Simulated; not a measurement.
# CH₅FGeO: single points with varied inputs

Aim: run CH₅FGeO under a spread of inputs, and see what each costs and gives.

The runs use an electronic-structure code, Gaussian basis; the settings change from run to run.

## Step 1: The molecule

An earlier PBE0-D4 in a triple-zeta def2 set relaxation fixed the geometry.

SMILES `[CH3][GeH]([OH])[F]`, 9 atoms, charge 0, spin multiplicity 1.

Atoms are counted from 1 here; the program's logs count them from 0.

Bond lengths: C1–Ge2 1.923 Å, C1–H5 1.090 Å, C1–H6 1.091 Å, C1–H7 1.090 Å, Ge2–O3 1.766 Å, Ge2–F4 1.745 Å, Ge2–H8 1.538 Å, O3–H9 0.960 Å. Angles: Ge2–C1–H5 108.9°, Ge2–C1–H6 110.1°, Ge2–C1–H7 110.2°, H5–C1–H6 109.1°, H5–C1–H7 109.3°, H6–C1–H7 109.2°, C1–Ge2–O3 107.0°, C1–Ge2–F4 108.4°, C1–Ge2–H8 118.4°, O3–Ge2–F4 106.8°, O3–Ge2–H8 111.2°, F4–Ge2–H8 104.4°, Ge2–O3–H9 113.6°.

## Step 2: CAM-B3LYP/6-31G

This run has charge +1, multiplicity 2, high accuracy, the search for lower states set to off.

in.yaml reads:

```yaml
crystal:
  periodic: [false, false, false]
  atoms:
    - {symbol: C, position_ang: [-0.669024, 0.976880, -0.584176]}
    - {symbol: Ge, position_ang: [0.088345, -0.643686, 0.121534]}
    - {symbol: O, position_ang: [1.270042, -0.170654, 1.345472]}
    - {symbol: F, position_ang: [0.974361, -1.438602, -1.153827]}
    - {symbol: H, position_ang: [0.138916, 1.624948, -0.924649]}
    - {symbol: H, position_ang: [-1.237932, 1.493478, 0.189691]}
    - {symbol: H, position_ang: [-1.327083, 0.751272, -1.423489]}
    - {symbol: H, position_ang: [-0.865545, -1.725143, 0.656808]}
    - {symbol: H, position_ang: [1.716522, -0.914693, 1.755536]}
basis:
  gaussian: {orbitals: 6-31G}
total_charge: 1
magnetization: {spin_polarized: true, initial_magnetization: 1}
hamiltonian: {xc: {name: CAM-B3LYP}}
accuracy: high
scf: {lower_state_search: off}
```

Started as:

```bash
$ dft run in.yaml --threads 4 --pin off --events-out ev --progress --plain --max-ram 10444MiB
```

The log of the run, shortened:

```text
Functional definition: CAM-B3LYP
  name "CAM-B3LYP"
  cite "Yanai, Tew & Handy, Chem. Phys. Lett. 393, 51 (2004) doi:10.1016/j.cplett.2004.06.011"
  cite "Iikura, Tsuneda, Yanai & Hirao, J. Chem. Phys. 115, 3540 (2001) doi:10.1063/1.1383587"
  cite "Becke, Phys. Rev. A 38, 3098 (1988) doi:10.1103/PhysRevA.38.3098"
  cite "Lee, Yang & Parr, Phys. Rev. B 37, 785 (1988) doi:10.1103/PhysRevB.37.785"
  cite "Vosko, Wilk & Nusair, Can. J. Phys. 58, 1200 (1980) doi:10.1139/p80-159"
[...]
  # Exact exchange under (alpha + beta erf(omega r))/r, Becke's under what is left of 1/r.
[...]
1445 factors; integrals over basis functions are off by at most 4.6e-9 eV
349 factors; integrals over basis functions are off by at most 2.5e-9 eV
[...]
mean field -62381.40198568 eV, -2292.4742393407 hartree, gradient 6.2e-8 eV, S^2 0.761687; 0 other end points of the search recorded, 0 dependent functions left out
reference -62381.40200530 eV, -2292.4742400619 hartree; 30, 29 occupied and 36, 37 virtual orbitals, 1445 factors
Total energy: -62381.40200530 eV, -2292.4742400619 hartree
Checks for a lower state left out: stability, starts, cluster_reference, orbital_swaps, neighbouring_geometries, increment
```

Run time: 5.5 s. Hardware: 4 threads of Arm Neoverse V1, shared host.

⟨S²⟩ 0.762.

## Step 3: r2SCANh/cc-pVDZ

This run has multiplicity 3, atoms shaken by 0.03 Å, D3(BJ) with three-body dispersion, the search for lower states set to full.

in.yaml reads:

```yaml
crystal:
  periodic: [false, false, false]
  atoms:
    - {symbol: C, position_ang: [-0.654025, 0.960897, -0.624106]}
    - {symbol: Ge, position_ang: [0.141454, -0.669290, 0.111948]}
    - {symbol: O, position_ang: [1.220524, -0.172346, 1.391391]}
    - {symbol: F, position_ang: [0.970928, -1.503366, -1.136944]}
    - {symbol: H, position_ang: [0.074053, 1.639554, -0.880663]}
    - {symbol: H, position_ang: [-1.173355, 1.484664, 0.153996]}
    - {symbol: H, position_ang: [-1.347590, 0.728626, -1.383254]}
    - {symbol: H, position_ang: [-0.812604, -1.687135, 0.688981]}
    - {symbol: H, position_ang: [1.691346, -0.919563, 1.799166]}
basis:
  gaussian: {orbitals: cc-pVDZ}
magnetization: {spin_polarized: true, initial_magnetization: 2}
hamiltonian: {xc: {name: r2SCANh}, dispersion: d3bjatm}
scf: {lower_state_search: full}
output: {forces: true}
```

Launched as before.

The log of the run, shortened:

```text
Functional definition: r2SCANh
  name "r2SCANh"
  cite "Bursch, Neugebauer, Ehlert & Grimme, J. Chem. Phys. 156, 134105 (2022) doi:10.1063/5.0086040"
  cite "Furness, Kaplan, Ning, Perdew & Sun, J. Phys. Chem. Lett. 11, 8208 (2020) doi:10.1021/acs.jpclett.0c02405"
  cite "Furness, Kaplan, Ning, Perdew & Sun, J. Phys. Chem. Lett. 11, 9248 (2020) doi:10.1021/acs.jpclett.0c03077"
  parent r2scan
[...]
930 factors; integrals over basis functions are off by at most 9.1e-4 eV
[...]
mean field -62390.65586667 eV, -2292.8143131945 hartree, gradient 4.2e-5 eV, S^2 2.007583; 11 other end points of the search recorded, 0 dependent functions left out
[...]
reference -62390.65587732 eV, -2292.8143135859 hartree; 31, 29 occupied and 63, 65 virtual orbitals, 930 factors
Total energy: -62390.69629378 eV, -2292.8157988637 hartree
Atom 0 at    -0.654025     0.960897    -0.624106 Å, force    -0.910841    -1.826842     1.648802 eV/Å
Atom 1 at     0.141454    -0.669290     0.111948 Å, force    -2.044859    -0.113485    -2.983285 eV/Å
Atom 2 at     1.220524    -0.172346     1.391391 Å, force     0.590451     5.150281     2.963534 eV/Å
Atom 3 at     0.970928    -1.503366    -1.136944 Å, force     0.417358    -0.993506    -1.837293 eV/Å
Atom 4 at     0.074053     1.639554    -0.880663 Å, force     2.247128     1.484680    -1.299892 eV/Å
Atom 5 at    -1.173355     1.484664     0.153996 Å, force    -0.755667     0.115755     1.007734 eV/Å
Atom 6 at    -1.347590     0.728626    -1.383254 Å, force    -0.893381    -0.156375    -1.442621 eV/Å
Atom 7 at    -0.812604    -1.687135     0.688981 Å, force    -1.125138    -0.321158     0.311450 eV/Å
Atom 8 at     1.691346    -0.919563     1.799166 Å, force     2.474949    -3.339349     1.631571 eV/Å
Dipole moment:    -0.515685     0.376566     0.084387 e Å
```

Run time: 21 s. Hardware: 4 threads of Arm Neoverse V1, shared host; peak memory 0.45 GiB.

Largest force 5.971 eV/Å, dipole 3.09 D, ⟨S²⟩ 2.008.

## Step 4: wPBEh/6-31G

This run has unrestricted orbitals, high accuracy.

in.yaml reads:

```yaml
crystal:
  periodic: [false, false, false]
  atoms:
    - {symbol: C, position_ang: [-0.669024, 0.976880, -0.584176]}
    - {symbol: Ge, position_ang: [0.088345, -0.643686, 0.121534]}
    - {symbol: O, position_ang: [1.270042, -0.170654, 1.345472]}
    - {symbol: F, position_ang: [0.974361, -1.438602, -1.153827]}
    - {symbol: H, position_ang: [0.138916, 1.624948, -0.924649]}
    - {symbol: H, position_ang: [-1.237932, 1.493478, 0.189691]}
    - {symbol: H, position_ang: [-1.327083, 0.751272, -1.423489]}
    - {symbol: H, position_ang: [-0.865545, -1.725143, 0.656808]}
    - {symbol: H, position_ang: [1.716522, -0.914693, 1.755536]}
basis:
  gaussian: {orbitals: 6-31G}
magnetization: {spin_polarized: true, initial_magnetization: 0}
hamiltonian: {xc: {name: wPBEh}}
accuracy: high
output: {forces: true}
```

The command is unchanged.

The log of the run, shortened:

```text
Functional definition: wPBEh
  name "wPBEh"
  cite "Heyd, Scuseria & Ernzerhof, J. Chem. Phys. 118, 8207 (2003) doi:10.1063/1.1564060"
  cite "Krukau, Vydrov, Izmaylov & Scuseria, J. Chem. Phys. 125, 224106 (2006) doi:10.1063/1.2404663"
  cite "Heyd & Scuseria, J. Chem. Phys. 120, 7274 (2004) doi:10.1063/1.1668634"
  cite "Ernzerhof & Perdew, J. Chem. Phys. 109, 3313 (1998) doi:10.1063/1.476928"
  cite "Perdew, Burke & Ernzerhof, Phys. Rev. Lett. 77, 3865 (1996) doi:10.1103/PhysRevLett.77.3865"
  parent pbe
[...]
1445 factors; integrals over basis functions are off by at most 4.6e-9 eV
99 factors; integrals over basis functions are off by at most 1.7e-9 eV
[...]
mean field -62378.70482569 eV, -2292.3751205394 hartree, gradient 9.6e-8 eV, S^2 0.000000; 0 other end points of the search recorded, 0 dependent functions left out
[...]
reference -62378.70482981 eV, -2292.3751206908 hartree; 30, 30 occupied and 36, 36 virtual orbitals, 1445 factors
Total energy: -62378.70482981 eV, -2292.3751206908 hartree
Atom 0 at    -0.669024     0.976880    -0.584176 Å, force     0.000157    -0.142147     0.085405 eV/Å
Atom 1 at     0.088345    -0.643686     0.121534 Å, force    -0.817143     0.543700    -0.075307 eV/Å
Atom 2 at     1.270042    -0.170654     1.345472 Å, force    -0.057080     0.217363     0.044004 eV/Å
Atom 3 at     0.974361    -1.438602    -1.153827 Å, force     0.433637    -0.425373    -0.641207 eV/Å
Atom 4 at     0.138916     1.624948    -0.924649 Å, force     0.032651     0.053361    -0.019730 eV/Å
Atom 5 at    -1.237932     1.493478     0.189691 Å, force    -0.023874     0.053554     0.037102 eV/Å
Atom 6 at    -1.327083     0.751272    -1.423489 Å, force    -0.044409     0.024618    -0.069630 eV/Å
Atom 7 at    -0.865545    -1.725143     0.656808 Å, force    -0.114728    -0.076855     0.075442 eV/Å
Atom 8 at     1.716522    -0.914693     1.755536 Å, force     0.590789    -0.248222     0.563923 eV/Å
Dipole moment:    -0.409777    -0.009213     0.235321 e Å
```

Wall time 4.6 s (4 threads of Arm Neoverse V1, shared host).

Largest force 0.984 eV/Å, dipole 2.27 D, ⟨S²⟩ 0.000.

## Step 5: B2GP-PLYP/STO-3G

Set apart from the defaults: charge -1, multiplicity 2, a point charge of 2.00 e beside it.

in.yaml: that of step 4 with these lines changed.

```diff
@@ -13,6 +13,6 @@
 basis:
-  gaussian: {orbitals: 6-31G}
-magnetization: {spin_polarized: true, initial_magnetization: 0}
-hamiltonian: {xc: {name: wPBEh}}
-accuracy: high
+  gaussian: {orbitals: STO-3G, point_charges: [{charge: 2.00, position_ang: [6.422, 0.405, 0.088]}]}
+total_charge: -1
+magnetization: {spin_polarized: true, initial_magnetization: 1}
+hamiltonian: {xc: {name: B2GP-PLYP}}
 output: {forces: true}
```

The command is unchanged.

The log of the run, shortened:

```text
Functional definition: B2GP-PLYP
  name "B2GP-PLYP"
  cite "Karton, Tarnopolsky, Lamère, Schatz & Martin, J. Phys. Chem. A 112, 12868 (2008) doi:10.1021/jp801805p"
  cite "Becke, Phys. Rev. A 38, 3098 (1988) doi:10.1103/PhysRevA.38.3098"
  cite "Lee, Yang & Parr, Phys. Rev. B 37, 785 (1988) doi:10.1103/PhysRevB.37.785"
[...]
467 factors; integrals over basis functions are off by at most 4.4e-5 eV
[...]
mean field -61640.30729697 eV, -2265.2395118628 hartree, gradient 3.2e-6 eV, S^2 0.759671; 4 other end points of the search recorded, 0 dependent functions left out
12 core orbitals not correlated: weight in the atoms' cores, before any rotation towards them, 1.000 or more for the frozen orbitals, at most 0.000 for the correlated occupied ones
reference -61640.30737613 eV, -2265.2395147717 hartree; 19, 18 occupied and 7, 8 virtual orbitals, 467 factors
second order -4.39159040 eV of doubles, -0.00000000 eV of singles
[...]
Total energy: -61641.88834867 eV, -2265.2976144410 hartree
Atom 0 at    -0.669024     0.976880    -0.584176 Å, force    -1.817448     0.454097    -1.504692 eV/Å
Atom 1 at     0.088345    -0.643686     0.121534 Å, force     0.407853    -1.257049     0.838309 eV/Å
Atom 2 at     1.270042    -0.170654     1.345472 Å, force     1.454384     5.777301     1.274900 eV/Å
Atom 3 at     0.974361    -1.438602    -1.153827 Å, force    -0.073354    -0.932289    -1.658938 eV/Å
Atom 4 at     0.138916     1.624948    -0.924649 Å, force    -0.029577     0.263237    -0.139448 eV/Å
Atom 5 at    -1.237932     1.493478     0.189691 Å, force    -0.114706     0.240855    -0.068294 eV/Å
Atom 6 at    -1.327083     0.751272    -1.423489 Å, force    -0.449659     0.759516    -0.513484 eV/Å
Atom 7 at    -0.865545    -1.725143     0.656808 Å, force    -1.354449    -0.625395    -1.001798 eV/Å
Atom 8 at     1.716522    -0.914693     1.755536 Å, force     2.777146    -4.570260     2.719068 eV/Å
Dipole moment:    -0.354710    -0.075244    -0.262921 e Å
```

It took 2.5 s on 4 threads of Arm Neoverse V1, shared host.

Largest force 6.092 eV/Å, ⟨S²⟩ 0.760.

[end of part 1 of 2]
